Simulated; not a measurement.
# Er2O: what a guessed cell relaxes into, part 2 of 3

Aim: relax a trial structure of Er2O and see where it ends.

DFT PBE, scalar-relativistic, plane waves, PAW; 4f electrons in the core of a trivalent norm-conserving potential. Earlier steps stand in the parts before.

### Step 4. Relaxation on the finer mesh

The end of the coarse run is made exact in the group found at a tolerance of 0.06 Å and reduced to its primitive cell.

input.yaml

```yaml
crystal:
  lattice:
    - [3.641560623, 0.0, 0.0]
    - [0.0, 3.641560623, 0.0]
    - [0.0, 0.0, 11.7701477212]
  atoms:
    - { symbol: Er, position: [0.0, 0.5, 0.8506844096] }
    - { symbol: Er, position: [0.5, 0.0, 0.3506844096] }
    - { symbol: Er, position: [0.5, 0.0, 0.6493155904] }
    - { symbol: Er, position: [0.0, 0.5, 0.1493155904] }
    - { symbol: O, position: [0.0, 0.0, 0.75] }
    - { symbol: O, position: [0.0, 0.0, 0.25] }
basis:
  ecutwfc: 770
kpoints:
  mp_grid: { grid: [10, 10, 4] }
hamiltonian:
  xc: pbe
  pseudopotentials:
    kind: paw
    paw: { Er: "pseudopotentials/pbe/nc/lanthanide_3plus/Er.nc.paw" }
scf:
  occupations: { method: gaussian, width: 0.1 }
output:
  forces: true
  stress: true
  eigenvalues: true
  write_density: true
  write_potential: true
  elf: true
  volumetric_format: npy
relax:
  adjacent_minimum: "off"
  f_tol: 0.01
  max_steps: 80
  cell: { stress_tol: 0.05 }
```

On the command line:

```bash
> dft run input.yaml --threads 1 --pin off --max-ram 2560MiB --backend cpu --events-out ev --progress --plain --runs-dir out
```

Output:

```text
Warning: RAYON_NUM_THREADS=1 ignored (pool sized by the plan → 1); use --threads N
Er: read from a norm-conserving record beside PAW files; such a site has no one-centre terms, and under a hybrid no exact exchange with its core (scaled_semilocal), whatever hamiltonian.pseudopotentials.frozen_core_exchange says
Engine: dft, x86_64-unknown-linux-gnu
Pseudopotentials: kind: paw
Pseudopotential: Er, nc, valence charge 11, recommended cutoff 761.918815 eV (normal), <dir>
Pseudopotential: O, paw, valence charge 6, recommended cutoff 420 eV (normal), O.paw
Functional definition: PBE
  parameter kappa = 0.804
  parameter beta = 0.06672455060314922
  exchange = pbe_x(kappa = kappa, mu = beta*pi^2/3)
  correlation = pbe_c(beta = beta)
Crystal: 6 atoms, lattice volume = 156.084 Å³
Basis set: ecut = 770 eV, 7577 PW (Γ), exchange–correlation on 72×72×216 points (8 copies of the dense FFT grid, shifted against one another)
Bands: 34, of which v1, the nominal top of the filled ones, is band 28 counted from 1 (27 counted from 0)
Symmetry: 16 space group operations
Space group: P42/mmc (ITA 131), of the structure as read, at distance tolerance 5.4e-5 Å
k-points: 63 of 400
Non-local potential: Er, projectors of the file, l = 0: 2, l = 1: 2, l = 2: 2, l = 3: 1
Non-local potential: O, projectors of the file, l = 0: 2, l = 1: 2, l = 2: 1
PAW form: soft (Blöchl's): semilocal exchange-correlation on the pseudo side does not see the compensation charge
PAW one-centre angular grid: O, 110 points (default); XC on 64 Gauss nodes
Initial density: superposition of atomic densities (chi_scale 0.1, normalization cell, long waves kept (reshape's long-wave potential 0.14 eV rms))
Initial wavefunctions: pseudopotential atomic-orbital guess
Functional: x = pbe(κ = 0.804, μ = 0.2195149727645171), c = pbe(β = 0.06672455060314922)
SCF iter   1: F=—  HF=-6055.891562 eV  |F-HF|=—  |Δ(HF+E_count)|=         —  Δρ=7.55e-2  dr2=1.05e1  ethr=3.10e-3  ⟨swp⟩=7.6  Hψ=10553  notcnv=0
preconditioner: auto → Kerker (q_TF=auto, 2.300 Å⁻¹)  [metal: Δε(μ)=0.014 eV  Ē_g=4.280 eV  σ=0.100 eV  W_gap=0.08  n_scr=28 (ndim 8)  ℏωp=13.3 eV  f_vac=0.000  D(μ)=3.94/eV (n_scr^D=28)]
SCF iter   2: F=—  HF=-6054.223427 eV  |F-HF|=—  |Δ(HF+E_count)|=    1.67e0  Δρ=2.65e-2  dr2=1.25e0  ethr=3.10e-3  ⟨swp⟩=4.3  Hψ=5144  notcnv=0  defer=51
SCF iter   3: F=—  HF=-6054.087406 eV  |F-HF|=—  |Δ(HF+E_count)|=   1.36e-1  Δρ=1.33e-2  dr2=6.10e-1  ethr=2.23e-3  ⟨swp⟩=2.3  Hψ=3626  notcnv=0  defer=48
SCF iter   4: F=—  HF=-6054.008712 eV  |F-HF|=—  |Δ(HF+E_count)|=   7.87e-2  Δρ=5.66e-3  dr2=1.45e-1  ethr=1.09e-3  ⟨swp⟩=2.4  Hψ=2456  notcnv=0  defer=48
SCF iter   5: F=—  HF=-6053.982487 eV  |F-HF|=—  |Δ(HF+E_count)|=   2.62e-2  Δρ=1.24e-3  dr2=8.81e-3  ethr=2.58e-4  ⟨swp⟩=2.8  Hψ=3778  notcnv=0  defer=46
SCF iter   6: F=—  HF=-6053.980715 eV  |F-HF|=—  |Δ(HF+E_count)|=   1.77e-3  Δρ=2.76e-4  dr2=1.51e-4  ethr=1.57e-5  ⟨swp⟩=2.0  Hψ=2993  notcnv=0  defer=47
SCF iter   7: F=—  HF=-6053.980685 eV  |F-HF|=—  |Δ(HF+E_count)|=   2.99e-5  Δρ=6.38e-5  dr2=1.36e-5  ethr=2.70e-7  ⟨swp⟩=2.5  Hψ=3898  notcnv=0  defer=47
SCF iter   8: F=—  HF=-6053.980847 eV  |F-HF|=—  |Δ(HF+E_count)|=   1.62e-4  Δρ=1.67e-5  dr2=7.42e-7  ethr=2.43e-8  ⟨swp⟩=2.0  Hψ=3007  notcnv=0  defer=47
SCF iter   9: F=-6053.980847 eV  HF=-6053.980847 eV  |F-HF|=8.65e-9  |Δ(HF+E_count)|=   1.81e-7  Δρ=2.83e-6  dr2=1.35e-8  ethr=1.79e-10  ⟨swp⟩=19.9  Hψ=19371  notcnv=0
SCF 1 converged in 9 iterations: F = -6053.980847 eV  dr2 = 1.35e-8
relax step   1: F+E_penalty+E_count = -6053.98084726 eV  Δ(F+E_penalty+E_count) = +0.000e0 eV  max|allowed force component| = 2.814e-2 eV/Å  Δτ_max = 0.0000 Å  P = +0.180 GPa  Ω = 156.084 Å³  (9 SCF iters, dr2 threshold 1.00e-7 eV, accepted)
Crystal: 6 atoms, lattice volume = 158.416 Å³
Basis set: ecut = 770 eV, 7713 PW (Γ), exchange–correlation on 72×72×216 points (8 copies of the dense FFT grid, shifted against one another)
Initial density: handed on by an earlier stage of this run
Initial wavefunctions: those handed on with the density
iter 1 solved again at ethr=3.42e-5 eV; its pass at ethr=3.10e-3 eV (dr2=1.91e-2 eV) is discarded
SCF iter   1: F=—  HF=-6053.983383 eV  |F-HF|=—  |Δ(HF+E_count)|=         —  Δρ=2.21e-3  dr2=1.91e-2  ethr=3.42e-5  ⟨swp⟩=1.3  Hψ=11701  notcnv=0
preconditioner: auto → Kerker (q_TF=auto, 2.294 Å⁻¹)  [metal: Δε(μ)=0.014 eV  Ē_g=5.349 eV  σ=0.100 eV  W_gap=0.08  n_scr=28 (ndim 8)  ℏωp=13.2 eV  f_vac=0.000  D(μ)=3.14/eV (n_scr^D=18)]
SCF iter   2: F=—  HF=-6053.980693 eV  |F-HF|=—  |Δ(HF+E_count)|=   2.69e-3  Δρ=1.11e-3  dr2=6.14e-3  ethr=3.41e-5  ⟨swp⟩=1.9  Hψ=2543  notcnv=0
SCF iter   3: F=—  HF=-6053.979577 eV  |F-HF|=—  |Δ(HF+E_count)|=   1.12e-3  Δρ=6.83e-4  dr2=1.44e-3  ethr=1.10e-5  ⟨swp⟩=2.6  Hψ=3318  notcnv=0
SCF iter   4: F=—  HF=-6053.979292 eV  |F-HF|=—  |Δ(HF+E_count)|=   2.85e-4  Δρ=1.68e-4  dr2=7.76e-5  ethr=2.57e-6  ⟨swp⟩=2.0  Hψ=2773  notcnv=0
SCF iter   5: F=—  HF=-6053.979434 eV  |F-HF|=—  |Δ(HF+E_count)|=   1.42e-4  Δρ=3.85e-5  dr2=5.10e-6  ethr=1.39e-7  ⟨swp⟩=2.1  Hψ=3917  notcnv=0
SCF iter   6: F=—  HF=-6053.979433 eV  |F-HF|=—  |Δ(HF+E_count)|=   7.26e-7  Δρ=1.19e-5  dr2=3.47e-7  ethr=9.12e-9  ⟨swp⟩=3.0  Hψ=3780  notcnv=0
SCF iter   7: F=-6053.979433 eV  HF=-6053.979433 eV  |F-HF|=3.18e-9  |Δ(HF+E_count)|=   2.79e-8  Δρ=3.12e-6  dr2=2.38e-8  ethr=3.84e-10  ⟨swp⟩=13.8  Hψ=17364  notcnv=0
SCF 2 converged in 7 iterations: F = -6053.979433 eV  dr2 = 2.38e-8
relax step   2: F+E_penalty+E_count = -6053.97943317 eV  Δ(F+E_penalty+E_count) = +1.414e-3 eV  max|allowed force component| = 1.028e-1 eV/Å  Δτ_max = 0.0192 Å  P = -0.051 GPa  Ω = 158.416 Å³  energy of the carried Pulay correction = -1.279e-4 eV  (7 SCF iters, dr2 threshold 2.15e-7 eV, rejected (line search))
Crystal: 6 atoms, lattice volume = 156.890 Å³
Basis set: ecut = 770 eV, 7617 PW (Γ), exchange–correlation on 72×72×216 points (8 copies of the dense FFT grid, shifted against one another)
iter 1 solved again at ethr=1.84e-5 eV; its pass at ethr=3.10e-3 eV (dr2=1.03e-2 eV) is discarded
SCF iter   1: F=—  HF=-6053.984368 eV  |F-HF|=—  |Δ(HF+E_count)|=         —  Δρ=1.62e-3  dr2=1.11e-2  ethr=1.84e-5  ⟨swp⟩=2.3  Hψ=11329  notcnv=0
preconditioner: auto → Kerker (q_TF=auto, 2.298 Å⁻¹)  [metal: Δε(μ)=0.009 eV  Ē_g=5.285 eV  σ=0.100 eV  W_gap=0.05  n_scr=28 (ndim 8)  ℏωp=13.3 eV  f_vac=0.000  D(μ)=3.90/eV (n_scr^D=26)]
SCF iter   2: F=—  HF=-6053.982880 eV  |F-HF|=—  |Δ(HF+E_count)|=   1.49e-3  Δρ=7.87e-4  dr2=3.05e-3  ethr=1.84e-5  ⟨swp⟩=2.0  Hψ=2429  notcnv=0
SCF iter   3: F=—  HF=-6053.982317 eV  |F-HF|=—  |Δ(HF+E_count)|=   5.63e-4  Δρ=5.28e-4  dr2=7.85e-4  ethr=5.44e-6  ⟨swp⟩=2.0  Hψ=2694  notcnv=0
SCF iter   4: F=—  HF=-6053.982165 eV  |F-HF|=—  |Δ(HF+E_count)|=   1.52e-4  Δρ=1.08e-4  dr2=4.66e-5  ethr=1.40e-6  ⟨swp⟩=2.0  Hψ=2877  notcnv=0
SCF iter   5: F=—  HF=-6053.982134 eV  |F-HF|=—  |Δ(HF+E_count)|=   3.04e-5  Δρ=4.71e-5  dr2=8.29e-6  ethr=8.33e-8  ⟨swp⟩=2.9  Hψ=4049  notcnv=0
SCF iter   6: F=—  HF=-6053.982134 eV  |F-HF|=—  |Δ(HF+E_count)|=   5.97e-7  Δρ=8.26e-6  dr2=2.16e-7  ethr=1.48e-8  ⟨swp⟩=2.8  Hψ=3707  notcnv=0
SCF iter   7: F=—  HF=-6053.982309 eV  |F-HF|=—  |Δ(HF+E_count)|=   1.76e-4  Δρ=2.07e-6  dr2=1.44e-8  ethr=3.86e-10  ⟨swp⟩=2.1  Hψ=2489  notcnv=0
SCF iter   8: F=—  HF=-6053.982309 eV  |F-HF|=—  |Δ(HF+E_count)|=  2.45e-10  Δρ=4.49e-7  dr2=4.19e-10  ethr=2.57e-11  ⟨swp⟩=2.3  Hψ=2802  notcnv=0
SCF iter   9: F=-6053.982309 eV  HF=-6053.982309 eV  |F-HF|=4.55e-12  |Δ(HF+E_count)|=  1.31e-10  Δρ=9.63e-8  dr2=2.04e-11  ethr=1.00e-12  ⟨swp⟩=9.5  Hψ=13412  notcnv=0
SCF 3 converged in 9 iterations: F = -6053.982309 eV  dr2 = 2.04e-11
relax step   3: F+E_penalty+E_count = -6053.98230925 eV  Δ(F+E_penalty+E_count) = -1.462e-3 eV  max|allowed force component| = 9.839e-3 eV/Å  Δτ_max = 0.0050 Å  P = +0.035 GPa  Ω = 156.890 Å³  energy of the carried Pulay correction = -4.446e-5 eV  (9 SCF iters, accepted)
Crystal: 6 atoms, lattice volume = 157.164 Å³
Basis set: ecut = 770 eV, 7641 PW (Γ), exchange–correlation on 72×72×216 points (8 copies of the dense FFT grid, shifted against one another)
iter 1 solved again at ethr=5.50e-7 eV; its pass at ethr=3.10e-3 eV (dr2=3.08e-4 eV) is discarded
SCF iter   1: F=—  HF=-6053.982383 eV  |F-HF|=—  |Δ(HF+E_count)|=         —  Δρ=3.00e-4  dr2=2.92e-4  ethr=5.50e-7  ⟨swp⟩=2.6  Hψ=11428  notcnv=0
preconditioner: auto → Kerker (q_TF=auto, 2.297 Å⁻¹)  [metal: Δε(μ)=0.020 eV  Ē_g=5.309 eV  σ=0.100 eV  W_gap=0.11  n_scr=28 (ndim 8)  ℏωp=13.2 eV  f_vac=0.000  D(μ)=3.53/eV (n_scr^D=18)]
SCF iter   2: F=—  HF=-6053.982344 eV  |F-HF|=—  |Δ(HF+E_count)|=   3.89e-5  Δρ=1.58e-4  dr2=8.69e-5  ethr=5.21e-7  ⟨swp⟩=1.9  Hψ=2456  notcnv=0
SCF iter   3: F=—  HF=-6053.982312 eV  |F-HF|=—  |Δ(HF+E_count)|=   3.22e-5  Δρ=9.68e-5  dr2=2.69e-5  ethr=1.55e-7  ⟨swp⟩=2.1  Hψ=2834  notcnv=0
SCF iter   4: F=—  HF=-6053.982303 eV  |F-HF|=—  |Δ(HF+E_count)|=   8.62e-6  Δρ=2.45e-5  dr2=1.61e-6  ethr=4.81e-8  ⟨swp⟩=2.0  Hψ=2884  notcnv=0
SCF iter   5: F=—  HF=-6053.982480 eV  |F-HF|=—  |Δ(HF+E_count)|=   1.76e-4  Δρ=7.04e-6  dr2=1.12e-7  ethr=2.88e-9  ⟨swp⟩=2.2  Hψ=3508  notcnv=0
SCF iter   6: F=-6053.982480 eV  HF=-6053.982480 eV  |F-HF|=2.89e-9  |Δ(HF+E_count)|=   1.32e-8  Δρ=1.73e-6  dr2=8.99e-9  ethr=3.03e-11  ⟨swp⟩=12.1  Hψ=16221  notcnv=0
SCF 4 converged in 6 iterations: F = -6053.982480 eV  dr2 = 8.99e-9
relax step   4: F+E_penalty+E_count = -6053.98247989 eV  Δ(F+E_penalty+E_count) = -1.706e-4 eV  max|allowed force component| = 2.046e-3 eV/Å  Δτ_max = 0.0019 Å  P = -0.003 GPa  Ω = 157.164 Å³  energy of the carried Pulay correction = -5.950e-5 eV  (6 SCF iters, dr2 threshold 1.70e-8 eV, accepted)
Initial wavefunctions: pseudopotential atomic-orbital guess (no wavefunctions were taken with the density)
iter 1 solved again at ethr=2.37e-7 eV; its pass at ethr=3.10e-3 eV (dr2=1.33e-4 eV) is discarded
SCF iter   1: F=—  HF=-6053.982389 eV  |F-HF|=—  |Δ(HF+E_count)|=         —  Δρ=6.53e-6  dr2=9.73e-9  ethr=2.37e-7  ⟨swp⟩=4.0  Hψ=17238  notcnv=0
eigensolver tolerance schedule: the retry pair's looser diagonalisation over-reported the residual by 13660.16 of it (diagonalisation noise at an unbounded share of the residual, at the tolerance the schedule requests for it); recorded, not acted on — ethr = c·dr2/N_el stays at c = 1.0e-1
preconditioner: auto → Kerker (q_TF=auto, 2.297 Å⁻¹)  [metal: Δε(μ)=0.021 eV  Ē_g=5.304 eV  σ=0.100 eV  W_gap=0.12  n_scr=28 (ndim 8)  ℏωp=13.2 eV  f_vac=0.000  D(μ)=3.56/eV (n_scr^D=26)]
SCF iter   2: F=—  HF=-6053.982544 eV  |F-HF|=—  |Δ(HF+E_count)|=   1.55e-4  Δρ=3.60e-6  dr2=6.61e-9  ethr=1.74e-11  ⟨swp⟩=4.0  Hψ=5042  notcnv=0
SCF iter   3: F=—  HF=-6053.982544 eV  |F-HF|=—  |Δ(HF+E_count)|=   2.77e-8  Δρ=9.03e-7  dr2=1.62e-9  ethr=1.18e-11  ⟨swp⟩=2.0  Hψ=2843  notcnv=0
SCF iter   4: F=—  HF=-6053.982544 eV  |F-HF|=—  |Δ(HF+E_count)|=  1.38e-10  Δρ=7.20e-7  dr2=6.19e-10  ethr=2.89e-12  ⟨swp⟩=2.0  Hψ=2855  notcnv=0
SCF iter   5: F=-6053.982544 eV  HF=-6053.982544 eV  |F-HF|=7.55e-11  |Δ(HF+E_count)|=  9.73e-11  Δρ=2.46e-7  dr2=5.34e-11  ethr=1.00e-12  ⟨swp⟩=8.8  Hψ=12457  notcnv=0
SCF 5 converged in 5 iterations: F = -6053.982544 eV  dr2 = 5.34e-11
relax step   5: F+E_penalty+E_count = -6053.98254376 eV  Δ(F+E_penalty+E_count) = -6.388e-5 eV  max|allowed force component| = 2.006e-3 eV/Å  Δτ_max = 0.0000 Å  P = -0.002 GPa  Ω = 157.164 Å³  stress off target by 4.64e-3 GPa  SCF on the basis re-selected at this cell (its energy is not comparable with the rows above)  (5 SCF iters)
basis re-selected at this cell: Δ(F+E_penalty+E_count) = -6.388e-5 eV, ΔP = +0.001 GPa vs the last step (what re-selecting the basis moved, of the pressure what is left beyond the Pulay correction that the steps carried, after the strain that the cell walked since its last selection, with what the two solves' SCF thresholds leave and, on support functions, any second-order correction that the steps lacked; it is no measure of the basis error at this ecutwfc). This SCF's stress stands 4.64e-3 GPa from its target on what of the cell is left free (relax.cell.stress_tol is 5.00e-2 GPa) and its largest allowed force component is 2.01e-3 eV/Å (relax.f_tol is 1.00e-2 eV/Å): within both
SCF converged after 5 iterations
Free energy (F): -6053.982544 eV
Harris-Foulkes:  -6053.982544 eV  (|F-HF|=7.55e-11)
Internal energy: -6053.964731 eV  (E = F + TS)
E sigma→0 (E₀):  -6053.973638 eV
Entropy (-TS):   -0.017812 eV (-2.969 meV/atom)
Fermi energy:    8.587287 eV
--- Per-component energies (eV) ---
  E_band       = -692.752457
  E_kinetic    = 1564.749290
  E_local      = -4216.341177  (includes V_loc(G=0)·N_el)
  E_nonlocal   = 73.151839
  E_hartree    = 1487.768004
  E_xc         = -1401.237690
  E_vxc        = -1017.852505  (∫ρ·V_xc dr)
  E_paw        = -316.674765  (= ΣΔE_a)
  E_vpaw       = -71.996033  (= ΣTr[D̂ρ^β])
  E_aug_tail   = 0.000338  (compensation charges beyond the density's cutoff)
  E_ewald      = -3245.380571
  E_smearing   = -0.017812  (= −TS)
  E_closure    = 0.000000  (closes the sum)
  Σ components = -6053.982544   (vs F -6053.982544, Δ=0.00e0)
--- Forces (eV/Å), atoms counted from 1 ---
  atom   1  Er     0.00000000     0.00000000    -0.00200605
  atom   2  Er     0.00000000     0.00000000    -0.00200605
  atom   3  Er    -0.00000000     0.00000000     0.00200605
  atom   4  Er     0.00000000     0.00000000     0.00200605
  atom   5  O     -0.00000000     0.00000000     0.00000000
  atom   6  O      0.00000000     0.00000000    -0.00000000
  max |Σ_I F_I| component: 5.55e-17 eV/Å
--- Stress (GPa, compression-positive) ---
       -0.004643      -0.000000       0.000000
       -0.000000      -0.004643       0.000000
        0.000000       0.000000       0.002281
  P = ⅓ Tr σ = -0.0023 GPa (-0.023 kbar)
--- Band table (eV; the first three rows and the last of 63) ---
  k-point 0: bands = ["-42.7158", "-42.7091", "-42.6786", "-42.6717", "-17.1631", "-17.0340", "-16.6002", "-16.6002", "-16.5874", "-16.5874", "-16.5572", "-16.4035", "-16.3317", "-16.3317", "-16.3182", "-16.3182", "-11.0830", "-11.0523", "1.6303", "1.7139", "2.7624", "2.7624", "2.7953", "2.7953", "4.7816", "6.0684", "6.3112", "8.1858", "8.4286", "8.4660", "10.4554", "10.7332", "11.6856", "11.6856"]
  k-point 1: bands = ["-42.7150", "-42.7102", "-42.6774", "-42.6726", "-17.1476", "-17.0575", "-16.5995", "-16.5995", "-16.5881", "-16.5881", "-16.5301", "-16.4227", "-16.3309", "-16.3309", "-16.3189", "-16.3189", "-11.0785", "-11.0568", "1.6420", "1.7010", "2.7637", "2.7637", "2.7939", "2.7939", "4.8798", "5.6064", "6.8397", "7.9451", "8.4612", "8.5312", "10.4472", "10.6411", "11.6899", "11.6899"]
  k-point 2: bands = ["-42.7128", "-42.7128", "-42.6748", "-42.6748", "-17.1063", "-17.1063", "-16.5988", "-16.5988", "-16.5889", "-16.5889", "-16.4726", "-16.4726", "-16.3301", "-16.3301", "-16.3196", "-16.3196", "-11.0676", "-11.0676", "1.6709", "1.6709", "2.7652", "2.7652", "2.7924", "2.7924", "5.1643", "5.1643", "7.4520", "7.4520", "8.5257", "8.5257", "10.4961", "10.4961", "11.6943", "11.6943"]
  k-point 62: bands = ["-42.6779", "-42.6779", "-42.6713", "-42.6713", "-17.5617", "-17.5617", "-16.6788", "-16.6788", "-16.6760", "-16.6760", "-16.6272", "-16.6272", "-16.5372", "-16.5372", "-16.4331", "-16.4331", "-10.2982", "-10.2982", "2.3644", "2.3644", "2.4212", "2.4212", "3.6507", "3.6507", "8.1436", "8.1436", "8.8630", "8.8630", "9.2854", "9.2854", "9.3247", "9.3247", "10.0515", "10.0515"]
--- Relaxed structure (4 steps of the walk, 3 accepted, 1 SCFs on fresh bases) ---
  F+E_penalty+E_count = -6053.98254376 eV   max|allowed force component| = 2.006e-3 eV/Å   (the final SCF, on the basis selected at the relaxed cell)
  cell:  # Å, volume = 157.1644 Å³
    - [3.657622529936943, 6.512969337650039e-35, 0.0]
    - [6.512969337650039e-35, 3.657622529936943, 0.0]
    - [0.0, 0.0, 11.747795850400303]
  atoms:
    - { symbol: Er, position: [1.7215979228215453e-36, 0.5, 0.850092447278227] }
    - { symbol: Er, position: [0.5, 4.1318350147717034e-37, 0.350092447278227] }
    - { symbol: Er, position: [0.5, -4.131835014771717e-37, 0.6499075527217733] }
    - { symbol: Er, position: [1.7215979228215453e-36, 0.5, 0.14990755272177325] }
    - { symbol: O, position: [-1.170686587518651e-36, 4.021529366771898e-87, 0.75] }
    - { symbol: O, position: [-1.170686587518651e-36, 4.021529366771898e-87, 0.25000000000000006] }
```

Run time: 5 min. Hardware: 1 thread of Intel Xeon at 2.70GHz, shared host; peak memory 0.9 GiB.

Step by step:

| step | E - E(step 1) (eV/cell) | largest force component (eV/Å) | pressure (GPa) | volume (Å³) |
| --- | --- | --- | --- | --- |
| 1 | 0.0000 | 0.0281 | 0.18 | 156.08 |
| 2 | 0.0014 | 0.1028 | -0.05 | 158.42 |
| 3 | -0.0015 | 0.0098 | 0.03 | 156.89 |
| 4 | -0.0016 | 0.0020 | 0.00 | 157.16 |
| 5 | -0.0017 | 0.0020 | 0.00 | 157.16 |

Step 1 is the start. Step 5 repeats the geometry before it on a plane-wave basis chosen anew for that cell, so its energy need not be comparable with the rows above. Step 2 was tried and not accepted.

|  | before | after | change |
| --- | --- | --- | --- |
| a (Å) | 3.642 | 3.658 | +0.4 % |
| b (Å) | 3.642 | 3.658 | +0.4 % |
| c (Å) | 11.770 | 11.748 | -0.2 % |
| volume (Å³/atom) | 26.01 | 26.19 | +0.7 % |
| shortest distance (Å) | 2.172 | 2.174 | +0.1 % |
| space group (0.01 Å) | P4_2/mmc | P4_2/mmc | same |

The run keeps the 16 symmetry operations of the start, so it could not have lowered the symmetry.

Density in a lattice plane of the grid's cell (edges 3.66 and 11.75 Å, at 0.000 of the third edge), which holds Er and O.

Ten even steps from '0' (0.04 e/Å³) to '9' (7.54 e/Å³):
```
00000000
00000000
00000000
21000001
94000004
21023201
00141410
00023200
00000000
00000000
00000000
00023200
00141410
21023201
94000004
21000001
00000000
00000000
00000000
00000000
```
Columns run along the first of these edges and rows up along the second, over one cell in 8 and 20 even steps from the bottom left corner. Atoms in the plane (fractional): Er at (0.50, 0.35), Er at (0.50, 0.65), O at (1.00, 0.75), O at (1.00, 0.25).

ELF in the same plane.

Values, 12 rows by 6 columns:
```
0.18 0.22 0.34 0.39 0.34 0.22
0.62 0.42 0.11 0.09 0.11 0.42
0.26 0.81 0.13 0.13 0.13 0.81
0.61 0.17 0.84 0.24 0.84 0.17
0.19 0.08 0.54 0.76 0.54 0.08
0.74 0.61 0.28 0.15 0.28 0.61
0.19 0.08 0.54 0.76 0.54 0.08
0.61 0.17 0.84 0.24 0.84 0.17
0.26 0.81 0.13 0.13 0.13 0.81
0.62 0.42 0.11 0.09 0.11 0.42
0.18 0.22 0.34 0.39 0.34 0.22
0.75 0.72 0.64 0.60 0.64 0.72
```
Columns run along the first of these edges and rows up along the second, over one cell in 6 and 12 even steps from the bottom left corner. Atoms in the plane (fractional): Er at (0.50, 0.35), Er at (0.50, 0.65), O at (1.00, 0.75), O at (1.00, 0.25).

Both are smooth fields of the valence electrons: close to the nuclei they are not physical.

The highest ELF values outside the cores: 0.92 between the atoms, 2.1 Å from Er; 0.83 in the shell around O, 0.6 Å from O.

(Part 2 of 3 ends here.)
